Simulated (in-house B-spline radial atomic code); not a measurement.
# N⁴⁺: ionisation energy by several methods

How far do functionals differ on the ionisation energy of N⁴⁺? Each run solves N⁴⁺ and then the next ion (1s2).

Program: in-house B-spline radial atomic code version 1. Level of theory: scalar-relativistic (X2C), several functionals, spin-polarised; spherical all-electron atom at the radial basis limit. These are calculated values, not measurements, unless marked.

## Step 1: What is computed

```
element       : nitrogen (Z = 7)
charge        : +4
electrons     : 3
configuration : [He] 2s1
nucleus       : Fermi, rms radius 2.558 fm
```

The outer shells:

[He] 2s1
```
[He] core
2s [↑ ]
```

Where spins are not typed, each open shell is filled with up spins first.

## Step 2: BLYP, a GGA

Settings of the run:

```ini
Z = 7
electrons = 3.0
configuration = [He] 2s1
hamiltonian = x2c
method = b88,lyp
spin_polarised = True
nucleus = fermi
rms_radius = 2.5582
mass_number = 14
atomic_mass = 14.00307400425
speed_of_light = 137.035999084
```

## Step 3: BHandHLYP, a global hybrid

The settings differ from step 2 so:

```diff
@@ -4,3 +4,3 @@
 hamiltonian = x2c
-method = b88,lyp
+method = bhandhlyp
 spin_polarised = True
```

## Step 4: BP86, a GGA

The settings differ from step 3 so:

```diff
@@ -4,3 +4,3 @@
 hamiltonian = x2c
-method = bhandhlyp
+method = b88,p86
 spin_polarised = True
```

## Step 5: TPSS, a meta-GGA

The settings differ from step 4 so:

```diff
@@ -4,3 +4,3 @@
 hamiltonian = x2c
-method = b88,p86
+method = tpss,tpss
 spin_polarised = True
```

## Step 6: PBE, a GGA

The settings differ from step 5 so:

```diff
@@ -4,3 +4,3 @@
 hamiltonian = x2c
-method = tpss,tpss
+method = pbe,pbe
 spin_polarised = True
```

## Step 7: OLYP, a GGA

The settings differ from step 6 so:

```diff
@@ -4,3 +4,3 @@
 hamiltonian = x2c
-method = pbe,pbe
+method = optx,lyp
 spin_polarised = True
```

## Step 8: LDA (VWN5)

The settings differ from step 7 so:

```diff
@@ -4,3 +4,3 @@
 hamiltonian = x2c
-method = optx,lyp
+method = lda,vwn
 spin_polarised = True
```

## Step 9: r2SCAN0, a global hybrid

The settings differ from step 8 so:

```diff
@@ -4,3 +4,3 @@
 hamiltonian = x2c
-method = lda,vwn
+method = r2scan0
 spin_polarised = True
```

## Step 10: B97-1, a global hybrid

The settings differ from step 9 so:

```diff
@@ -4,3 +4,3 @@
 hamiltonian = x2c
-method = r2scan0
+method = b97_1
 spin_polarised = True
```

Q: The tabulated ionisation energy is 97.8901 ± 0.0004 eV (measured; NIST Atomic Spectra Database). What does each method give, and which comes nearest?

The runs gave:

| method | rung | total energy (hartree) | ΔSCF (eV) | −ε highest (eV) | ΔSCF less tabulated (eV) |
| --- | --- | --- | --- | --- | --- |
| LDA (VWN5) | LDA | -47.9501 | 97.695 | 89.024 (2s up) | -0.195 |
| BLYP | GGA | -48.4137 | 98.711 | 89.521 (2s up) | +0.821 |
| BP86 | GGA | -48.4049 | 98.098 | 89.579 (2s up) | +0.208 |
| PBE | GGA | -48.3503 | 98.429 | 89.596 (2s up) | +0.539 |
| OLYP | GGA | -48.4213 | 98.691 | 89.638 (2s up) | +0.801 |
| TPSS | meta-GGA | -48.4265 | 98.275 | 89.872 (2s up) | +0.385 |
| BHandHLYP | global hybrid | -48.4212 | 98.566 | 93.817 (2s up) | +0.676 |
| r2SCAN0 | global hybrid | -48.4044 | 97.833 | 92.057 (2s up) | -0.057 |
| B97-1 | global hybrid | -48.4137 | 98.141 | 91.303 (2s up) | +0.251 |

Tables give 97.8901 ± 0.0004 eV (measured; NIST Atomic Spectra Database) for the ionisation energy. r2SCAN0 misses by -0.057 eV, the least, and BLYP by +0.821 eV (0.84 %), the most. Mean absolute error by rung (exchange-only levels left out): LDA 0.20 eV, GGA 0.59 eV, meta-GGA 0.39 eV, global hybrid 0.33 eV. PBE is off by +0.539 eV. For the semilocal functionals minus the highest level recovers only 91 % of their own ΔSCF value, a mark of self-interaction.

Members of this set that are not shown: 2 did not converge.

**Sources of the measured values.**

From NIST Atomic Spectra Database: ionisation energy of N⁴⁺ 97.8901 eV.

Timing: 9 timed runs behind this took 0.07 to 0.17 s of wall time each (median 0.1 s), on one thread (processor not recorded).
